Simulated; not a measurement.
## Molecular dynamics of KSbCl₆

input.yaml

```yaml
accuracy: low
crystal:
  lattice:
    - [6.015812, -3.172333, 0.0]
    - [6.015812, 3.172333, 0.0]
    - [-2.09052, 0.0, 11.762902]
  atoms:
    - { symbol: K, position: [0.053208, 0.98483417, 0.73444566] }
    - { symbol: K, position: [0.8256674, 0.16249436, 0.21491798] }
    - { symbol: Sb, position: [0.48152611, -0.03950626, 0.50264696] }
    - { symbol: Sb, position: [0.0287413, 0.5265869, 0.00175629] }
    - { symbol: Cl, position: [0.51107539, 0.25645911, 0.62443807] }
    - { symbol: Cl, position: [0.44898485, 0.66302516, 0.37707751] }
    - { symbol: Cl, position: [0.72018484, 0.47977909, 0.9100473] }
    - { symbol: Cl, position: [0.33356089, 0.54610703, 0.10530905] }
    - { symbol: Cl, position: [0.55973375, 0.76496105, 0.68517208] }
    - { symbol: Cl, position: [0.41477365, 0.15601574, 0.3337242] }
    - { symbol: Cl, position: [0.20631066, 0.39661773, 0.81603421] }
    - { symbol: Cl, position: [0.83076986, 0.66440497, 0.17849978] }
    - { symbol: Cl, position: [0.27513378, 0.09445306, 0.05169445] }
    - { symbol: Cl, position: [0.83310028, 0.95109471, 0.95162245] }
    - { symbol: Cl, position: [0.91068099, 0.73504804, 0.49843083] }
    - { symbol: Cl, position: [0.05401565, 0.1739176, 0.50867389] }
basis:
  ecutwfc: 420.0
kpoints:
  mp_grid: { grid: [2, 2, 1] }
hamiltonian:
  xc: pbe
scf:
  occupations: { method: fermi_dirac, width: 0.05 }
  lower_state_search: "off"
md:
  timestep: 2
  n_steps: 140
  ensemble: nvt_nose_hoover
  temperature: 800.0
  initial_velocities: maxwell_boltzmann
  seed: 257173
  nose_hoover: { tau: 100.0, chain_length: 5 }
```

Command:

```bash
$ dft run input.yaml --threads 1 --pin off --max-ram 3072MiB --backend cpu --events-out ev --progress --plain --runs-dir out
```

It goes on from the last frame of an earlier run, with new velocities.

Output, in part (step lines):

```
md step     0: t =     0.00 fs  T =   800.0 K  F+E_penalty+E_count = -29014.24160415 eV  E_kin = 1.551120 eV  conserved = -29012.69048416 eV  (8 SCF iters)
md step     1: t =     2.00 fs  T =   812.4 K  F+E_penalty+E_count = -29014.26571443 eV  E_kin = 1.575139 eV  conserved = -29012.69057337 eV  (7 SCF iters)
md step     2: t =     4.00 fs  T =   818.7 K  F+E_penalty+E_count = -29014.27810391 eV  E_kin = 1.587453 eV  conserved = -29012.69062799 eV  (7 SCF iters)
md step     3: t =     6.00 fs  T =   818.6 K  F+E_penalty+E_count = -29014.27784123 eV  E_kin = 1.587122 eV  conserved = -29012.69064615 eV  (7 SCF iters)
md step     4: t =     8.00 fs  T =   811.7 K  F+E_penalty+E_count = -29014.26460188 eV  E_kin = 1.573825 eV  conserved = -29012.69062698 eV  (7 SCF iters)
md step     5: t =    10.00 fs  T =   798.3 K  F+E_penalty+E_count = -29014.23868722 eV  E_kin = 1.547874 eV  conserved = -29012.69057006 eV  (3 SCF iters)
md step     6: t =    12.00 fs  T =   778.9 K  F+E_penalty+E_count = -29014.20102125 eV  E_kin = 1.510213 eV  conserved = -29012.69047702 eV  (3 SCF iters)
md step     7: t =    14.00 fs  T =   754.2 K  F+E_penalty+E_count = -29014.15312194 eV  E_kin = 1.462385 eV  conserved = -29012.69035180 eV  (3 SCF iters)
[... lines left out ...]
md step   139: t =   278.00 fs  T =  1116.2 K  F+E_penalty+E_count = -29013.88867780 eV  E_kin = 2.164211 eV  conserved = -29012.69010571 eV  (3 SCF iters)
md step   140: t =   280.00 fs  T =  1107.6 K  F+E_penalty+E_count = -29013.87087935 eV  E_kin = 2.147442 eV  conserved = -29012.69005596 eV  (7 SCF iters)
```

The steps, from the saved trajectory:

```csv
time (fs),T (K),potential energy less start (eV),conserved less start (meV/atom)
0.0,800,0.000,0.00
8.0,812,-0.023,-0.01
16.0,725,0.145,0.02
24.0,596,0.398,0.06
32.0,505,0.579,0.07
40.0,485,0.625,0.06
48.0,511,0.589,0.04
56.0,554,0.527,0.04
64.0,596,0.473,0.02
72.0,601,0.496,0.01
80.0,553,0.628,0.05
88.0,522,0.729,0.09
96.0,568,0.685,0.06
104.0,638,0.607,0.03
112.0,669,0.613,0.04
120.0,653,0.711,0.05
128.0,608,0.862,0.08
136.0,579,0.975,0.11
144.0,621,0.948,0.11
152.0,739,0.774,0.09
160.0,890,0.537,0.06
168.0,995,0.381,0.00
176.0,948,0.508,-0.02
184.0,742,0.930,0.10
192.0,604,1.214,0.20
200.0,717,1.008,0.09
208.0,898,0.672,0.00
216.0,943,0.601,0.02
224.0,854,0.783,0.07
232.0,712,1.067,0.10
240.0,602,1.287,0.15
248.0,612,1.277,0.16
256.0,760,1.003,0.11
264.0,957,0.638,0.06
272.0,1093,0.391,0.03
280.0,1108,0.371,0.03
```

All steps were run. The conserved energy stayed within 0.2 meV per atom of its start (net change 0.027 meV per atom), so the integration is sound. A run of 0.28 ps of so small a system gives no equilibrium averages. Limits of this set-up: coarse k mesh, low accuracy level.

Mean squared displacements from the first frame to the last, about the centre of mass: K 1.11 Å², Sb 0.05 Å², Cl 0.27 Å².

Last frame:

```xyz
16
Lattice="6.0158 -3.1723 0.0000 6.0158 3.1723 0.0000 -2.0905 0.0000 11.7629" Properties=species:S:1:pos:R:3
K 4.178 3.209 9.225
K 5.762 -3.129 3.159
Sb 1.734 -1.845 5.909
Sb 3.245 1.778 -0.019
Cl 3.674 -0.639 6.853
Cl 5.870 0.337 4.900
Cl 5.399 -0.541 10.175
Cl 4.934 0.843 1.283
Cl 6.827 0.387 7.808
Cl 2.593 -0.781 3.746
Cl 2.228 0.836 9.719
Cl 8.156 -0.513 1.836
Cl 1.859 -0.046 0.177
Cl 8.417 0.776 11.633
Cl 9.169 -0.650 5.522
Cl 0.491 0.134 6.213
```

Run time: 9.7 min on 1 thread of Arm Neoverse V2 (shared host), peak memory 0.75 GiB.
